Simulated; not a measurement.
**Pb (Lead): a run for elastic constants**

Aim: a sound run for elastic constants of Pb (Lead).

Computed with an electronic-structure code (DFT, PBEsol, PAW with the program's default frozen-core files, scalar-relativistic; elastic constants from stresses of strained cells, unless a step's input says otherwise).

1 further run of the same task is left out (set aside as unsound or not needed).

**Experimental background.**

Face-centred cubic lead: measured values for comparison with calculation

The experimental lattice constant is quoted as 4.95 Å [5] and the nearest-neighbour distance as 3.5 Å [7]; the two agree geometrically. The former matches the usual room-temperature constant, which thermal expansion and zero-point motion put roughly 0.04 Å above that of a static lattice.

X-ray photoemission places Pb 4f₇/₂ at 136.86 eV below the Fermi level in a sputter-cleaned foil [1], and at 136.9 eV in a film of nominally 8 nm on the carbon buffer layer of SiC, at room temperature [2]. The film's 4f spin-orbit splitting is 4.86 eV [2], a direct check on the treatment of the core. In a partly oxidised Sn-Pb deposit on silicon, the metallic components lie at 136.9 and 141.9 eV, with C 1s set to 284.5 eV [3]. Their separation of 5.0 eV is a less suitable reference for pure lead, since the deposit is mixed and its spectrum also holds oxide components.

Tunnelling at 2.1 K between a silver-capped lead tip and film shows strong-coupling features at 4.5 and 8.5 meV, measured from the gap edge at 2Δ and matched to transverse and longitudinal phonons [4]. They are best set beside peaks in the phonon density of states, not single modes.

The superconducting transition lies at about 7.24 K in the resistance of a 200 nm film [9], and is quoted as 7.2 K for elemental lead at ambient pressure [5]. The specific-heat jump of 44.6 ± 0.5 mJ/mol/K comes from AC calorimetry in a pressure cell, which the source calls semi-quantitative because of the pressure medium and addenda [5]. The stated error is therefore no measure of absolute accuracy, and the value lies below the 52.9 to 57.5 mJ/mol/K that the source cites from the literature, which are the better reference.

The resistivity of a 50 nm film rises by 27.8 μΩ cm between 7 and 300 K, against a published bulk value of 21 μΩ cm [6]; it is a doubtful test of bulk transport.

Photoemission below 70 K from films on Bi-terminated Si(111) gives in-plane quantum-well masses of 2.75, 3.17 and 2.09 mₑ at 10, 12 and 19 monolayers; the 12-layer state lies 690 meV below the Fermi level [8]. These call for slab calculations that include the interface.

Sources

[1] "Unusual Valence State in the Antiperovskites Sr$_3$SnO and Sr$_3$PbO Revealed by X-ray Photoelectron Spectroscopy" (2019, arXiv:1909.12270)
[2] "Momentum microscopy of Pb-intercalated graphene on SiC: charge neutrality and electronic structure of interfacial Pb" (2022, arXiv:2204.07650)
[3] "Sn/Pb ratio variation in spherical structures deposited on silicon surface using plasma focus" (2023, doi:10.1016/j.heliyon.2023.e17098)
[4] "Josephson scanning tunneling microscopy: A local and direct probe of the superconducting order parameter" (2009, arXiv:0909.3112)
[5] "Use of Cernox thermometers in AC specific heat measurements under pressure" (2019, arXiv:1901.05089)
[6] "Vortex configurations in a Pb/Cu microdot with a 2x2 antidot cluster" (1998, arXiv:cond-mat/9806072)
[7] "On the floating of the topological surface state on top of a thick lead layer: The case of the Pb/Bi2Se3 interface" (2023, arXiv:2308.13316)
[8] "Controlling the effective mass of quantum well states in Pb/Si(111) by interface engineering" (2010, arXiv:1010.5371)
[9] "Experimental verification of contact-size estimates in point-contact spectroscopy on superconductor/ferromagnet heterocontacts" (2012, arXiv:1209.2821)

The runs below aren't set against these values.

**1. Starting point**

The structure is cubic, space group Fm-3m (No. 225). The conventional cell has a = 4.932 Å, b = 4.932 Å, c = 4.932 Å, α = 90.00°, β = 90.00°, γ = 90.00°. Pb (site symmetry m-3m) has 12 Pb at 3.49 Å as nearest neighbours.

As a file:

```cif
data_structure
_symmetry_space_group_name_H-M 'P 1'
_symmetry_Int_Tables_number 1
_cell_length_a 3.4875
_cell_length_b 3.4875
_cell_length_c 3.4875
_cell_angle_alpha 60.000
_cell_angle_beta 60.000
_cell_angle_gamma 60.000
_cell_volume 29.99
loop_
_atom_site_label
_atom_site_type_symbol
_atom_site_fract_x
_atom_site_fract_y
_atom_site_fract_z
_atom_site_occupancy
Pb1 Pb 0.00000 0.00000 0.00000 1
```

**2. Running it**

File input.yaml:

```yaml
crystal:
  lattice:
    - [0.0, 2.46606316505, 2.46606316505]
    - [2.46606316505, 0.0, 2.46606316505]
    - [2.46606316505, 2.46606316505, 0.0]
  atoms:
    - { symbol: Pb, position: [0.0, 0.0, 0.0], spin: 2.0 }
kpoints:
  mp_grid: { grid: [18, 18, 18] }
scf:
  occupations: { method: fermi_dirac, width: 0.05 }
  max_iter: 50
hamiltonian:
  xc: pbesol
  pseudopotentials: { kind: paw }
elastic:
  mode: relaxed_ion
  stencil: two_point
  amplitude: 0.005
```

On the command line:

```bash
> dft run input.yaml --threads 1 --pin off --max-ram 2048MiB --backend cpu --events-out ev --progress --plain --runs-dir out
```

What happens when this is run?

The program refused the input before any cycle. The line that matters: «inconsistent input (magnetization.spin_polarized): false but per-atom `spin:`, `per_species`, `initial_magnetization`, `magnetic_field`, or `spin_locking` is set»

Moments need two spin channels, and the input asks for one.

Remedy: switch spin polarisation on, or remove the moments.
